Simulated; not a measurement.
# Ir: grain boundaries

The question, for Ir: the energy and extra width of a symmetric tilt boundary.

The COD entry's cell or inner coordinates are ideal or old and differ from later refinements, so a difference from it is no clean test against experiment.

Program: an electronic-structure code. Level of theory: DFT PBEsol, scalar-relativistic, plane waves, PAW. These are calculated values, not measurements.

1 further run of the same task is left out (set aside as unsound or not needed).

## (1) Starting point

The structure is cubic, space group Fm-3m (No. 225). The conventional cell has a = 3.830 Å, b = 3.830 Å, c = 3.830 Å, α = 90.00°, β = 90.00°, γ = 90.00°. Around Ir (site symmetry m-3m) lie 12 Ir at 2.71 Å.

Structure file:

```
CELL_PARAMETERS angstrom
0.00000 1.91513 1.91513
1.91513 0.00000 1.91513
1.91513 1.91513 0.00000
ATOMIC_POSITIONS crystal
Ir 0.00000 0.00000 0.00000
```

It is the result of an earlier relaxation at this level (volume 14.05 Å³/atom; gap on the mesh: none (metal)).

## (2) The bulk in the plane's own cell

The same crystal, re-cut so that c stands normal to the (111) plane; its mesh matches that of the cells to come, so errors of the mesh cancel.

Contents of input.yaml:

```yaml
crystal:
  lattice:
    - [2.7084020135, 0.0, 0.0]
    - [-1.3542010067, 2.3455449473, 0.0]
    - [0.0, 0.0, 6.6342029513]
  atoms:
    - { symbol: Ir, position: [0.0, 0.0, 0.0] }
    - { symbol: Ir, position: [0.3333333333, 0.6666666667, 0.3333333333] }
    - { symbol: Ir, position: [0.6666666667, 0.3333333333, 0.6666666667] }
basis:
  ecutwfc: 420
kpoints:
  mp_grid: { grid: [12, 12, 8] }
hamiltonian:
  xc: pbesol
scf:
  occupations: { method: gaussian, width: 0.1 }
output:
  forces: true
  stress: true
  eigenvalues: true
```

Command:

```sh
$ dft run input.yaml --threads 2 --pin off --max-ram 5120MiB --backend cpu --events-out ev --progress --plain --runs-dir out
```

Log, cut to the lines that bear on the results:

```text
Warning: RAYON_NUM_THREADS=2 ignored (pool sized by the plan → 2); use --threads N
[...]
Pseudopotentials: kind: paw
Pseudopotential: Ir, paw, valence charge 17, recommended cutoff 420 eV (normal), Ir.paw
Functional definition: PBEsol
[...]
Crystal: 3 atoms, lattice volume = 42.145 Å³
Basis set: ecut = 420 eV, 845 PW (Γ), exchange–correlation on 40×40×90 points (8 copies of the dense FFT grid, shifted against one another)
Bands: 31, of which v1, the nominal top of the filled ones, is band 26 counted from 1 (25 counted from 0)
Symmetry: 36 space group operations
Space group: Fm-3m (ITA 225), of the structure as read, at distance tolerance 3.5e-5 Å
k-points: 131 of 1152
[...]
SCF iter   1: F=—  HF=-35397.138915 eV  |F-HF|=—  |Δ(HF+E_count)|=         —  Δρ=6.26e-3  dr2=7.29e-3  ethr=1.77e-3  ⟨swp⟩=5.1  Hψ=13709  notcnv=0
[...]
SCF iter   6: F=-35397.139825 eV  HF=-35397.139825 eV  |F-HF|=1.02e-10  |Δ(HF+E_count)|=   2.87e-9  Δρ=1.93e-6  dr2=5.38e-10  ethr=1.40e-11  ⟨swp⟩=2.9  Hψ=12851  notcnv=0
[...]
SCF converged after 6 iterations
Free energy (F): -35397.139825 eV
[...]
E sigma→0 (E₀):  -35397.135115 eV
Entropy (-TS):   -0.009420 eV (-3.140 meV/atom)
Fermi energy:    25.876089 eV
[...]
--- Forces (eV/Å), atoms counted from 1 ---
  atom   1  Ir    -0.00000000     0.00000000     0.00000000
  atom   2  Ir    -0.00000000     0.00000000     0.00000000
  atom   3  Ir     0.00000000     0.00000000    -0.00000000
[...]
--- Stress (GPa, compression-positive) ---
       -0.398704       0.000000      -0.000000
        0.000000      -0.398704       0.000000
       -0.000000       0.000000       0.094746
  P = ⅓ Tr σ = -0.2342 GPa (-2.342 kbar)
--- Band table (eV; the first three rows and the last of 131) ---
[...]
```


## (3) The bulk in the plane's own cell

The same crystal, re-cut to the cell of the runs to come, so that errors of the mesh cancel.

input.yaml: that of step 2 with these lines changed.

```diff
@@ -12,3 +12,3 @@
 kpoints:
-  mp_grid: { grid: [12, 12, 8] }
+  mp_grid: { grid: [21, 21, 16] }
 hamiltonian:
```

Command:

```sh
$ dft run input.yaml --threads 2 --pin off --max-ram 5120MiB --backend cpu --events-out ev --progress --plain --runs-dir out
```

Log, cut to the lines that bear on the results:

```text
Warning: RAYON_NUM_THREADS=2 ignored (pool sized by the plan → 2); use --threads N
[...]
Pseudopotentials: kind: paw
Pseudopotential: Ir, paw, valence charge 17, recommended cutoff 420 eV (normal), Ir.paw
Functional definition: PBEsol
[...]
Crystal: 3 atoms, lattice volume = 42.145 Å³
Basis set: ecut = 420 eV, 845 PW (Γ), exchange–correlation on 40×40×90 points (8 copies of the dense FFT grid, shifted against one another)
Bands: 31, of which v1, the nominal top of the filled ones, is band 26 counted from 1 (25 counted from 0)
Symmetry: 36 space group operations
Space group: Fm-3m (ITA 225), of the structure as read, at distance tolerance 3.5e-5 Å
k-points: 691 of 7056
[...]
SCF iter   1: F=—  HF=-35397.109764 eV  |F-HF|=—  |Δ(HF+E_count)|=         —  Δρ=5.64e-3  dr2=5.83e-3  ethr=1.77e-3  ⟨swp⟩=5.0  Hψ=72253  notcnv=0
[...]
SCF iter   6: F=-35397.111233 eV  HF=-35397.111233 eV  |F-HF|=3.20e-10  |Δ(HF+E_count)|=   1.27e-9  Δρ=2.60e-6  dr2=1.19e-9  ethr=2.33e-11  ⟨swp⟩=3.5  Hψ=65589  notcnv=0
[...]
SCF converged after 6 iterations
Free energy (F): -35397.111233 eV
[...]
E sigma→0 (E₀):  -35397.104602 eV
Entropy (-TS):   -0.013263 eV (-4.421 meV/atom)
Fermi energy:    25.885465 eV
[...]
--- Forces (eV/Å), atoms counted from 1 ---
  atom   1  Ir     0.00000000     0.00000000     0.00000000
  atom   2  Ir     0.00000000    -0.00000000     0.00000000
  atom   3  Ir    -0.00000000    -0.00000000    -0.00000000
[...]
--- Stress (GPa, compression-positive) ---
       -0.014391       0.000000      -0.000000
        0.000000      -0.014391       0.000000
       -0.000000      -0.000000       0.084162
  P = ⅓ Tr σ = 0.0185 GPa (0.185 kbar)
--- Band table (eV; the first three rows and the last of 691) ---
[...]
```


## (4) Next: the Σ3 (111) boundary, mirror on a plane, shift [0, 0]

One grain is mirrored in the boundary plane and shifted (fractions of the plane's cell), atoms that come too close are joined, and the cell holds two boundaries. Atoms and the cell's height relax; energies count from the bulk on a matched mesh, -11799.0450 eV an atom.

The cell holds 12 Ir: a = 2.708 Å, b = 2.708 Å, c = 26.537 Å, α = 90.00°, β = 90.00°, γ = 120.00°.

## (5) Relaxing it

Contents of input.yaml:

```yaml
crystal:
  lattice:
    - [2.7084020135, 0.0, 0.0]
    - [-1.3542010067, 2.3455449473, 0.0]
    - [0.0, 0.0, 26.5368118054]
  atoms:
    - { symbol: Ir, position: [0.0, 0.0, 0.0] }
    - { symbol: Ir, position: [0.3333333333, 0.6666666667, 0.0833333333] }
    - { symbol: Ir, position: [0.6666666667, 0.3333333333, 0.1666666667] }
    - { symbol: Ir, position: [0.0, 0.0, 0.25] }
    - { symbol: Ir, position: [0.3333333333, 0.6666666667, 0.3333333333] }
    - { symbol: Ir, position: [0.6666666667, 0.3333333333, 0.4166666667] }
    - { symbol: Ir, position: [0.3333333333, 0.6666666667, 0.9166666667] }
    - { symbol: Ir, position: [0.6666666667, 0.3333333333, 0.8333333333] }
    - { symbol: Ir, position: [0.0, 0.0, 0.75] }
    - { symbol: Ir, position: [0.3333333333, 0.6666666667, 0.6666666667] }
    - { symbol: Ir, position: [0.6666666667, 0.3333333333, 0.5833333333] }
    - { symbol: Ir, position: [0.0, 0.0, 0.5] }
basis:
  ecutwfc: 420
kpoints:
  mp_grid: { grid: [12, 12, 2] }
hamiltonian:
  xc: pbesol
scf:
  occupations: { method: gaussian, width: 0.1 }
output:
  forces: true
  stress: true
  eigenvalues: true
  populations: true
  write_density: true
  write_potential: true
  elf: true
  volumetric_format: npy
relax:
  adjacent_minimum: "off"
  f_tol: 0.02
  max_steps: 60
  cell: { fix: [a, b, alpha, beta, gamma], stress_tol: 0.1 }
```

Command:

```sh
$ dft run input.yaml --threads 2 --pin off --max-ram 5120MiB --backend cpu --events-out ev --progress --plain --runs-dir out
```

Log, cut to the lines that bear on the results:

```text
Warning: RAYON_NUM_THREADS=2 ignored (pool sized by the plan → 2); use --threads N
[...]
Pseudopotentials: kind: paw
Pseudopotential: Ir, paw, valence charge 17, recommended cutoff 420 eV (normal), Ir.paw
Functional definition: PBEsol
[...]
Crystal: 12 atoms, lattice volume = 168.580 Å³
Basis set: ecut = 420 eV, 3323 PW (Γ), exchange–correlation on 40×40×360 points (8 copies of the dense FFT grid, shifted against one another)
Bands: 123, of which v1, the nominal top of the filled ones, is band 102 counted from 1 (101 counted from 0)
Symmetry: 24 space group operations
Space group: P63/mmc (ITA 194), of the structure as read, at distance tolerance 5.5e-5 Å
k-points: 38 of 288
[...]
SCF iter   1: F=—  HF=-141588.407410 eV  |F-HF|=—  |Δ(HF+E_count)|=         —  Δρ=7.81e-3  dr2=3.59e-1  ethr=1.77e-3  ⟨swp⟩=5.0  Hψ=14722  notcnv=0  defer=99
[...]
relax step   1: F+E_penalty+E_count = -141588.40139288 eV  Δ(F+E_penalty+E_count) = +0.000e0 eV  max|allowed force component| = 2.110e-1 eV/Å  Δτ_max = 0.0000 Å  P = +0.057 GPa  Ω = 168.580 Å³  fix = [a, b, alpha, beta, gamma]  reactions: a -0.047, b -0.047 GPa  (7 SCF iters, dr2 [...]
relax step   3: F+E_penalty+E_count = -141588.40636616 eV  Δ(F+E_penalty+E_count) = -4.973e-3 eV  max|allowed force component| = 9.680e-4 eV/Å  Δτ_max = 0.0098 Å  P = -0.126 GPa  Ω = 168.660 Å³  energy of the carried Pulay correction = -3.500e-5 eV  fix = [a, b, alpha, beta, gamma]  [...]
relax step   4: F+E_penalty+E_count = -141588.40641157 eV  Δ(F+E_penalty+E_count) = -4.541e-5 eV  max|allowed force component| = 9.685e-4 eV/Å  Δτ_max = 0.0000 Å  P = -0.126 GPa  Ω = 168.660 Å³  fix = [a, b, alpha, beta, gamma]  reactions: a -0.164, b -0.164 GPa  stress off target by [...]
SCF converged after 7 iterations
Free energy (F): -141588.406412 eV
[...]
E sigma→0 (E₀):  -141588.386381 eV
Entropy (-TS):   -0.040061 eV (-3.338 meV/atom)
Fermi energy:    25.849488 eV
[...]
```

[end of part 1 of 2]

Wall-clock times: PBEsol single point (3 runs, 3 to 12 atoms), 1.3 to 36 s each; PBEsol cell relaxation (2 runs), 3 to 37 s each. They ran on 2 threads of AMD EPYC 9R45 (Zen 5) or Intel Xeon 6975P-C (Granite Rapids). The times give a sense of scale, and aren't a controlled comparison. The hosts were shared with other jobs. The program was a development build.
